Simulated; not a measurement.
# C2H8BNO: a spread of methods and bases, part 2 of 2

Gaussian basis; the settings change from run to run. Earlier steps stand in the parts before.

## (7) B97M-V/def2-SVPD

Options: atoms shaken by 0.15 Å, density fitting with cc-pVTZ-jkfit.

Input file in.yaml:

```yaml
crystal:
  periodic: [false, false, false]
  atoms:
    - {symbol: C, position_ang: [-1.657147, 0.221576, 0.911465]}
    - {symbol: O, position_ang: [-0.462547, 0.654331, 0.019260]}
    - {symbol: B, position_ang: [0.135022, 0.252459, -0.442080]}
    - {symbol: C, position_ang: [0.542288, -1.115076, 0.128033]}
    - {symbol: N, position_ang: [1.120871, 1.299563, -1.318053]}
    - {symbol: H, position_ang: [-1.872352, -0.716343, 0.671805]}
    - {symbol: H, position_ang: [-1.136828, -0.018919, 2.118014]}
    - {symbol: H, position_ang: [-2.448934, 0.654923, 1.224681]}
    - {symbol: H, position_ang: [1.873812, -1.326770, -0.491515]}
    - {symbol: H, position_ang: [0.282868, -1.780661, -0.231819]}
    - {symbol: H, position_ang: [0.976830, -1.443319, 1.064677]}
    - {symbol: H, position_ang: [2.058599, 0.843032, -1.624099]}
    - {symbol: H, position_ang: [0.815961, 2.155361, -1.573608]}
basis:
  gaussian: {orbitals: def2-SVPD, fitting: {mean_field: cc-pVTZ-jkfit}}
hamiltonian: {xc: {name: B97M-V}}
output: {forces: true}
```

Started as:

```bash
$ dft run in.yaml --threads 4 --pin off --events-out ev --progress --plain --max-ram 10444MiB
```

Log, shortened:

```text
Functional definition: B97M-V
  name "B97M-V"
  cite "Mardirossian & Head-Gordon, J. Chem. Phys. 142, 074111 (2015) doi:10.1063/1.4907719"
  cite "Becke, J. Chem. Phys. 107, 8554 (1997) doi:10.1063/1.475007"
  cite "Vydrov & Van Voorhis, J. Chem. Phys. 133, 244103 (2010) doi:10.1063/1.3521275"
  # Of w^i u^j: cxij and so on, Table III.
[...]
  gx(w, u) = cx00 + cx01*u + cx02*u^2 + (cx10 + cx11*u)*w
  gss(w, u) = css00 + css02*u^2 + css10*w + (css32*w^3 + css42*w^4)*u^2
  gos(w, u) = cos00 + cos01*u + cos03*u^3 + cos10*w + cos32*w^3*u^2
[...]
      + integral(e_c_pw_mod_opposite_spin*gos(b97_w_opposite, b97_u_opposite)) + vv10(b, c)
635 factors; integrals over basis functions are off by at most 1.3e-1 eV
[...]
mean field -6389.46540078 eV, -234.8085225436 hartree, gradient 2.0e-5 eV, S^2 0.000000; 0 other end points of the search recorded, 0 dependent functions left out
[...]
Atom 3 at     0.542288    -1.115076     0.128033 Å, force    15.573272    15.777945     6.800571 eV/Å
Atom 4 at     1.120871     1.299563    -1.318053 Å, force     2.548343    -7.895550     1.489381 eV/Å
Atom 5 at    -1.872352    -0.716343     0.671805 Å, force    -0.772178    -4.199502    -1.887476 eV/Å
Atom 6 at    -1.136828    -0.018919     2.118014 Å, force    -1.063354     0.885248    -3.769494 eV/Å
Atom 7 at    -2.448934     0.654923     1.224681 Å, force    -5.344147     5.143323     0.647331 eV/Å
Atom 8 at     1.873812    -1.326770    -0.491515 Å, force    -3.275281     0.579477     1.435381 eV/Å
Atom 9 at     0.282868    -1.780661    -0.231819 Å, force    -9.127529   -21.165119   -11.240767 eV/Å
Atom 10 at     0.976830    -1.443319     1.064677 Å, force    -0.608400     1.049504     0.901468 eV/Å
Atom 11 at     2.058599     0.843032    -1.624099 Å, force    -2.485378     2.106517     0.258594 eV/Å
Atom 12 at     0.815961     2.155361    -1.573608 Å, force    -0.616502     3.278143    -1.389087 eV/Å
Dipole moment:    -0.822476    -0.162870     0.499902 e Å
```

Wall time 3.5 s (4 threads of Intel Xeon Platinum 8488C, shared host).

Largest force 122.909 eV/Å, dipole 4.69 D.

## (8) wB97X-V/def2-SVPD

Input file in.yaml:

```yaml
crystal:
  periodic: [false, false, false]
  atoms:
    - {symbol: C, position_ang: [-1.624551, 0.183947, 0.962544]}
    - {symbol: O, position_ang: [-0.790384, 0.890942, 0.082808]}
    - {symbol: B, position_ang: [0.372198, 0.340556, -0.404071]}
    - {symbol: C, position_ang: [0.853298, -1.110064, -0.015661]}
    - {symbol: N, position_ang: [1.113104, 1.156093, -1.276485]}
    - {symbol: H, position_ang: [-2.005011, -0.738904, 0.511151]}
    - {symbol: H, position_ang: [-1.109371, -0.075113, 1.894018]}
    - {symbol: H, position_ang: [-2.474732, 0.822956, 1.206446]}
    - {symbol: H, position_ang: [1.795310, -1.385657, -0.493736]}
    - {symbol: H, position_ang: [0.108944, -1.863013, -0.294661]}
    - {symbol: H, position_ang: [0.992086, -1.205523, 1.066261]}
    - {symbol: H, position_ang: [1.976415, 0.867094, -1.695927]}
    - {symbol: H, position_ang: [0.813093, 2.081886, -1.527885]}
basis:
  gaussian: {orbitals: def2-SVPD}
hamiltonian: {xc: {name: wB97X-V}}
```

Same command.

Log, shortened:

```text
Functional definition: wB97X-V
  name "wB97X-V"
  cite "Mardirossian & Head-Gordon, Phys. Chem. Chem. Phys. 16, 9904 (2014) doi:10.1039/C3CP54374A"
  cite "Becke, J. Chem. Phys. 107, 8554 (1997) doi:10.1063/1.475007"
  cite "Vydrov & Van Voorhis, J. Chem. Phys. 133, 244103 (2010) doi:10.1063/1.3521275"
[...]
      + integral(e_c_pw_opposite_spin*poly(b97_u_opposite, cos0, cos1)) + vv10(b, c)
1369 factors; their error is unknown
567 factors; integrals over basis functions are off by at most 4.4e-6 eV
[...]
mean field -6414.37824562 eV, -235.7240527047 hartree, gradient 2.7e-5 eV, S^2 0.000000; 0 other end points of the search recorded, 0 dependent functions left out
reference -6414.37824342 eV, -235.7240526240 hartree; 20, 20 occupied and 147, 147 virtual orbitals, 1369 factors
Total energy: -6414.37824342 eV, -235.7240526240 hartree
```

It took 3.7 s on 4 threads of Intel Xeon Platinum 8488C, shared host.

## (9) PBEsol/aug-cc-pVTZ

in.yaml, as its differences from that of step 8:

```diff
@@ -17,3 +17,4 @@
 basis:
-  gaussian: {orbitals: def2-SVPD}
-hamiltonian: {xc: {name: wB97X-V}}
+  gaussian: {orbitals: aug-cc-pVTZ}
+hamiltonian: {xc: {name: PBEsol}}
+output: {forces: true}
```

Same command.

Log, shortened:

```text
Functional definition: PBEsol
  name "PBEsol"
  cite "Perdew et al., Phys. Rev. Lett. 100, 136406 (2008) doi:10.1103/PhysRevLett.100.136406"
  cite "Perdew, Burke & Ernzerhof, Phys. Rev. Lett. 77, 3865 (1996) doi:10.1103/PhysRevLett.77.3865"
  parent pbesol
[...]
1565 factors; their error is unknown
[...]
mean field -6388.95427045 eV, -234.7897388502 hartree, gradient 1.1e-5 eV, S^2 0.000000; 0 other end points of the search recorded, 0 dependent functions left out
[...]
reference -6388.95433718 eV, -234.7897413025 hartree; 20, 20 occupied and 394, 394 virtual orbitals, 1565 factors
Total energy: -6388.95433718 eV, -234.7897413025 hartree
Atom 0 at    -1.624551     0.183947     0.962544 Å, force     0.068885     0.025681    -0.056335 eV/Å
Atom 1 at    -0.790384     0.890942     0.082808 Å, force    -0.072572     0.300755    -0.098159 eV/Å
[...]
Atom 3 at     0.853298    -1.110064    -0.015661 Å, force    -0.093242     0.296254    -0.082720 eV/Å
Atom 4 at     1.113104     1.156093    -1.276485 Å, force    -0.124080    -0.119970     0.138114 eV/Å
Atom 5 at    -2.005011    -0.738904     0.511151 Å, force    -0.115292    -0.290223    -0.132799 eV/Å
Atom 6 at    -1.109371    -0.075113     1.894018 Å, force     0.156989    -0.088407     0.287416 eV/Å
Atom 7 at    -2.474732     0.822956     1.206446 Å, force    -0.265081     0.184716     0.082964 eV/Å
Atom 8 at     1.795310    -1.385657    -0.493736 Å, force     0.262057    -0.079031    -0.131841 eV/Å
Atom 9 at     0.108944    -1.863013    -0.294661 Å, force    -0.208483    -0.213161    -0.064365 eV/Å
Atom 10 at     0.992086    -1.205523     1.066261 Å, force     0.028582    -0.036051     0.300440 eV/Å
Atom 11 at     1.976415     0.867094    -1.695927 Å, force     0.410737    -0.143303    -0.196263 eV/Å
Atom 12 at     0.813093     2.081886    -1.527885 Å, force    -0.145730     0.455583    -0.125797 eV/Å
Dipole moment:     0.084332    -0.061233    -0.024973 e Å
```

Run time: 4.2 s. Hardware: 4 threads of Intel Xeon Platinum 8488C, shared host; peak memory 0.75 GiB.

Largest force 0.495 eV/Å, dipole 0.51 D.

## (10) rPW86-PBE/def2-TZVP

This run has a grid of angular degree 47.

in.yaml, as its differences from that of step 9:

```diff
@@ -17,4 +17,3 @@
 basis:
-  gaussian: {orbitals: aug-cc-pVTZ}
-hamiltonian: {xc: {name: PBEsol}}
-output: {forces: true}
+  gaussian: {orbitals: def2-TZVP, final_grid: {core_spheres: 20, valence_spheres: 16, degree: 47}}
+hamiltonian: {xc: {name: rPW86-PBE}}
```

The command is unchanged.

Log:

```text
Functional definition: rPW86-PBE
  name "rPW86-PBE"
  cite "Murray, Lee & Langreth, J. Chem. Theory Comput. 5, 2754 (2009) doi:10.1021/ct900365q"
  cite "Perdew, Burke & Ernzerhof, Phys. Rev. Lett. 77, 3865 (1996) doi:10.1103/PhysRevLett.77.3865"
  parent pbe
  exchange = rpw86_x
  correlation = pbe_c
1187 factors; their error is unknown
mean field evaluation 1: about -6414.8232 eV, gradient 1.1e2 eV
mean field evaluation 2: about -6373.5139 eV, gradient 1.6e2 eV
mean field evaluation 4: about -6436.2113 eV, gradient 1.8e1 eV
mean field evaluation 8: about -6436.8109 eV, gradient 1.1e-1 eV
mean field evaluation 16: about -6436.7819 eV, gradient 8.9e-4 eV
mean field -6436.78190252 eV, -236.5473719102 hartree, gradient 1.3e-5 eV, S^2 0.000000; 0 other end points of the search recorded, 0 dependent functions left out
reference -6436.78202006 eV, -236.5473762296 hartree; 20, 20 occupied and 183, 183 virtual orbitals, 1187 factors
Total energy: -6436.78202006 eV, -236.5473762296 hartree
```

Run time: 2 s. Hardware: 4 threads of Intel Xeon Platinum 8488C, shared host.

## (11) The runs in one table

```tsv
level	charge	multiplicity	geometry	functions	energy (eV)	time
PBE0-DH/aug-cc-pVTZ	0	1	relaxed	414	-6415.698	34 s
HSE06/def2-TZVP	0	1	relaxed	203	-6415.070	2.6 s
BLYP/def2-mTZVP	0	1	relaxed	124	-6419.898	1.1 s
B97M-V/def2-TZVP	0	1	relaxed	203	-6422.510	27 s
wPBEh/def2-TZVPD	0	1	relaxed, point charge	260	-6416.102	3 s
B97M-V/def2-SVPD	0	1	shaken	167	-6389.465	3.5 s
wB97X-V/def2-SVPD	0	1	relaxed	167	-6414.378	3.7 s
PBEsol/aug-cc-pVTZ	0	1	relaxed	414	-6388.954	4.2 s
rPW86-PBE/def2-TZVP	0	1	relaxed	203	-6436.782	2 s
```

## (12) Outcome

What follows sums up all 2 parts.

```
                                         quantity                      value
                                             runs                          9
                                         quickest     BLYP/def2-mTZVP, 1.1 s
                                          slowest  PBE0-DH/aug-cc-pVTZ, 34 s
spread of total energies, same state and geometry                    47.8 eV
                  dipole, same state and geometry             0.50 to 0.58 D
```

What this shows: Run time spans a factor of 32, from BLYP/def2-mTZVP to PBE0-DH/aug-cc-pVTZ. The jobs differ in tasks and options as well as level. Total energies at one charge and spin differ by 48 eV between levels, so only differences within one level mean anything. At the PBE0-D4/def2-TZVP geometry and in the same state, runs without warnings or point charges leave forces up to 0.76 eV/Å (BLYP/def2-mTZVP), against 122.9 eV/Å where the atoms were moved. At that geometry and state the dipole changes by 16 % between the lowest and highest value.
